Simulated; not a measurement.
# Sn: response to strain, part 2 of 2

Sn is deformed so: equal xx and yy strain of +2 %. What stress and forces result, by LAPW, PAW and all-electron datasets made for the crystal?

DFT PBE; a database cell (COD). «Crystal datasets» are all-electron PAW datasets made for this crystal.

## 5. All-electron PAW on datasets made for the crystal

File input.yaml:

```yaml
crystal:
  lattice:
    - [-2.974167, 2.974167, 1.59065]
    - [2.974167, -2.974167, 1.59065]
    - [2.974167, 2.974167, -1.59065]
  atoms:
    - { symbol: Sn, position: [0.0, 0.0, 0.0] }
    - { symbol: Sn, position: [0.75, 0.25, 0.5] }
kpoints:
  mp_grid: { grid: [15, 15, 15] }
scf:
  occupations: { method: fermi_dirac, width: 0.05 }
hamiltonian:
  xc: pbe
  pseudopotentials: { kind: all_electron, datasets: crystal }
output:
  forces: true
  stress: true
  eigenvalues: true
  efg: { contact_densities: true }
```

The run is started by

```
$ dft run input.yaml --threads 1 --pin off --max-ram 3072MiB --backend cpu --events-out ev --progress --plain --runs-dir out
```

The log of the run:

```text
hamiltonian.pseudopotentials.datasets: crystal makes datasets for this crystal and solves the spheres of its atoms anew in each pass: cutoff 240.0 eV, the density's 960.0 eV; for an error of 0.50 meV an atom under PBE, 1.0 meV for the cell; an energy difference from a run of another recipe may be off by several times the error for the cell, under r2SCAN by more, where some 0.1 meV an atom stays at smaller errors; Sn in spheres of 1.376 Å, 14 of its electrons in bands
band count auto-derived: 20 (N_el = 28.0; filled up to band 14; 18 by the electrons, moments and atoms)
Sn: output.efg is read without spin–orbit coupling, which moves field gradients at and beside such atoms by some per cent and up to a factor of two; PAW files take it under magnetization.noncollinear and magnetization.spin_orbit
Engine: dft
Pseudopotentials: kind: all_electron
Pseudopotential: Sn, paw, valence charge 14, recommended cutoff 240 eV (normal), Koelling and Harmon's equation, gaussian nucleus
Functional definition: PBE
  parameter kappa = 0.804
  parameter beta = 0.06672455060314922
  exchange = pbe_x(kappa = kappa, mu = beta*pi^2/3)
  correlation = pbe_c(beta = beta)
Crystal: 2 atoms, lattice volume = 56.281 Å³
Basis set: ecut = 240 eV, 453 PW (Γ), exchange–correlation on 48×48×48 points (8 copies of the dense FFT grid, shifted against one another)
Bands: 20, of which v1, the nominal top of the filled ones, is band 14 counted from 1 (13 counted from 0)
Symmetry: 16 space group operations
Space group: I41/amd (ITA 141), of the structure as read, at distance tolerance 3.8e-5 Å
k-points: 288 of 3375
Non-local potential: Sn, projectors of the file, l = 0: 1, l = 1: 1, l = 2: 2
PAW form: soft (Blöchl's): semilocal exchange-correlation on the pseudo side does not see the compensation charge
PAW one-centre angular grid: Sn, 590 points (default); XC on its mesh's 1863 points in the sphere
Initial density: superposition of atomic densities (neutral atoms: chi_scale 0, normalization atom)
Initial wavefunctions: pseudopotential atomic-orbital guess
Functional: x = pbe(κ = 0.804, μ = 0.2195149727645171), c = pbe(β = 0.06672455060314922)
iter 1 solved again at ethr=3.26e-4 eV; its pass at ethr=1.00e-1 eV (dr2=9.13e-2 eV) is discarded
SCF iter   1: F=—  HF=-336178.800832 eV  |F-HF|=—  |Δ(HF+E_count)|=         —  Δρ=1.30e-2  dr2=9.42e-2  ethr=3.26e-4  ⟨swp⟩=5.3  Hψ=33226  notcnv=0
preconditioner: auto → Kerker (q_TF=auto, 2.429 Å⁻¹)  [metal: Δε(μ)=0.021 eV  Ē_g=21.441 eV  σ=0.050 eV  W_gap=0.10  n_scr=16 (ndim 8)  ℏωp=26.2 eV  f_vac=0.000  D(μ)=0.85/eV (n_scr^D=4)]
SCF iter   2: F=—  HF=-336178.793926 eV  |F-HF|=—  |Δ(HF+E_count)|=   6.91e-3  Δρ=8.87e-3  dr2=4.41e-2  ethr=3.26e-4  ⟨swp⟩=2.1  Hψ=10049  notcnv=0  defer=24
iter 3 solved again at ethr=8.02e-6 eV; its pass at ethr=1.58e-4 eV (dr2=2.25e-3 eV) is discarded
SCF iter   3: F=—  HF=-336178.792530 eV  |F-HF|=—  |Δ(HF+E_count)|=   1.40e-3  Δρ=1.92e-3  dr2=2.16e-3  ethr=8.02e-6  ⟨swp⟩=2.1  Hψ=24356  notcnv=0  defer=17
SCF iter   4: F=—  HF=-336178.792235 eV  |F-HF|=—  |Δ(HF+E_count)|=   2.95e-4  Δρ=9.73e-4  dr2=5.44e-4  ethr=7.70e-6  ⟨swp⟩=2.0  Hψ=9898  notcnv=0  defer=6
SCF iter   5: F=—  HF=-336178.792282 eV  |F-HF|=—  |Δ(HF+E_count)|=   4.72e-5  Δρ=8.50e-5  dr2=3.11e-6  ethr=1.94e-6  ⟨swp⟩=3.0  Hψ=12702  notcnv=0  defer=5
SCF iter   6: F=—  HF=-336178.792281 eV  |F-HF|=—  |Δ(HF+E_count)|=   4.95e-7  Δρ=4.32e-5  dr2=7.21e-7  ethr=1.11e-8  ⟨swp⟩=3.0  Hψ=12922  notcnv=0  defer=2
SCF iter   7: F=—  HF=-336178.792281 eV  |F-HF|=—  |Δ(HF+E_count)|=   9.46e-8  Δρ=1.34e-5  dr2=1.28e-7  ethr=2.57e-9  ⟨swp⟩=3.0  Hψ=13285  notcnv=0  defer=2
SCF iter   8: F=-336178.792281 eV  HF=-336178.792281 eV  |F-HF|=9.90e-10  |Δ(HF+E_count)|=   4.67e-8  Δρ=3.28e-6  dr2=8.35e-9  ethr=4.59e-10  ⟨swp⟩=3.0  Hψ=10522  notcnv=0  defer=2
SCF 1 converged in 8 iterations: F = -336178.792282 eV  dr2 = 8.35e-9
  Residual-converged pass: ⟨swp⟩=3.0  Hψ=11049  notcnv=0  max |occ|·‖R‖ = 5.3e-6 eV (tolerance 5.3e-6 eV)  dr2=8.10e-9  dr2_onsite=1.01e-9  max |Δocc| = 6.7e-10
SCF converged after 8 iterations
Free energy (F): -336178.792282 eV
Harris-Foulkes:  -336178.792282 eV  (|F-HF|=9.90e-10)
Internal energy: -336178.785061 eV  (E = F + TS)
E sigma→0 (E₀):  -336178.788672 eV
Entropy (-TS):   -0.007221 eV (-3.610 meV/atom)
Past the cutoff: the bands carry plane waves up to 1.75 times it, of which those up to 1.5 times it add -0.000478 eV an atom, each by itself; the spheres take 0.000822 eV an atom off the energy for waves past 1.75 times it
By the cutoff:   a pressure is off by up to 0.010 GPa (1.2 times the spheres' own share and the shells' term, over an atom's volume, and 0.004 GPa: a bound that held against runs at twice the plane waves)
Past the cutoffs: a stress includes 0.0025 GPa for waves and charges beyond them, in addition to the slope of what the spheres take
In the spheres:  the bands' charges fall short by 9.4e-7 e at most (sound up to 1e-3)
Fermi energy:    13.047582 eV
--- Per-component energies (eV) ---
  The terms above E_closure are by the made datasets' own strengths, without shells solved beside the bands.
--- Forces (eV/Å), atoms counted from 1 ---
  atom   1  Sn     0.00000000     0.00000000     0.00000000
  atom   2  Sn     0.00000000     0.00000000     0.00000000
  max |Σ_I F_I| component: 2.08e-17 eV/Å
--- Stress (GPa, compression-positive) ---
        0.401378      -0.000000       0.000000
       -0.000000       0.401378       0.000000
        0.000000       0.000000       0.581659
  P = ⅓ Tr σ = 0.4615 GPa (4.615 kbar)
--- PAW observables at the nuclei: V_zz in 10²¹ V/m², potentials from the cell's mean, atoms counted from 1 ---
  atom   1  Sn V_zz =    +3.562484   η = 0.0000   by run symmetry: allowed
            electrostatic potential = -8173.874088 V   contact ρ = 1236323.002378 e/Å³
  atom   2  Sn V_zz =    +3.562484   η = 0.0000   by run symmetry: allowed
            electrostatic potential = -8173.874088 V   contact ρ = 1236323.002378 e/Å³
--- Band table (eV; the first three rows and the last of 288) ---
  k-point 0: bands = ["-8.5601", "-8.5049", "-8.4554", "-8.4481", "-8.3033", "-8.3033", "-8.2948", "-8.2948", "-8.2261", "-8.1280", "2.1757", "9.1277", "11.0982", "11.0982", "16.0120", "18.9407", "18.9407", "19.9195"]
  k-point 1: bands = ["-8.5568", "-8.5053", "-8.4572", "-8.4454", "-8.3048", "-8.3018", "-8.2941", "-8.2937", "-8.2280", "-8.1313", "2.2139", "8.8233", "11.1438", "11.3319", "16.1895", "18.5652", "18.7079", "19.9770"]
  k-point 2: bands = ["-8.5469", "-8.5063", "-8.4623", "-8.4376", "-8.3094", "-8.2977", "-8.2922", "-8.2905", "-8.2335", "-8.1410", "2.3286", "8.1673", "11.2799", "11.7887", "16.7086", "17.8163", "18.1408", "19.8418"]
  k-point 287: bands = ["-8.5124", "-8.5119", "-8.3377", "-8.3288", "-8.3220", "-8.3195", "-8.3007", "-8.2947", "-8.2911", "-8.2894", "5.4033", "5.5288", "8.4488", "8.5771", "18.3054", "18.3081", "21.6042", "21.7911"]
```

Run time: 41 s. Hardware: 1 thread of Arm Neoverse V1, shared host; peak memory 0.78 GiB.

In short: pressure 0.46 GPa; no gap; Vzz Sn1 3.56 (η = 0.00) (10²¹ V/m²).

## 6. Side by side

Stress (GPa, compression positive):

```csv
method,xx,yy,zz,yz,xz,xy
LAPW,0.40,0.40,0.58,0.00,0.00,0.00
PAW,0.40,0.40,0.58,0.00,0.00,0.00
crystal datasets,0.40,0.40,0.58,0.00,0.00,0.00
```

```
          method  pressure (GPa)  Vzz Sn1 (10²¹ V/m²)  SCF cycles, all passes
            LAPW            0.46                    –                       8
             PAW            0.46                 3.55                       6
crystal datasets            0.46                 3.56                       8
```

## 7. Summary of results

The summary covers parts 1 to 2.

```
                                 quantity                                           value
                                 pressure  LAPW 0.46, PAW 0.46, crystal datasets 0.46 GPa
largest shear or deviatoric stress (LAPW)                                        0.12 GPa
```

The largest part of the stress beyond the pressure is 0.12 GPa in size, in the zz component; the atoms are carried along and not relaxed. No run of the undeformed cell stands beside it, so the pressure holds what the given cell had before the change. PAW: stress within 0.01 GPa of LAPW. Crystal datasets: stress within 0.01 GPa of LAPW.
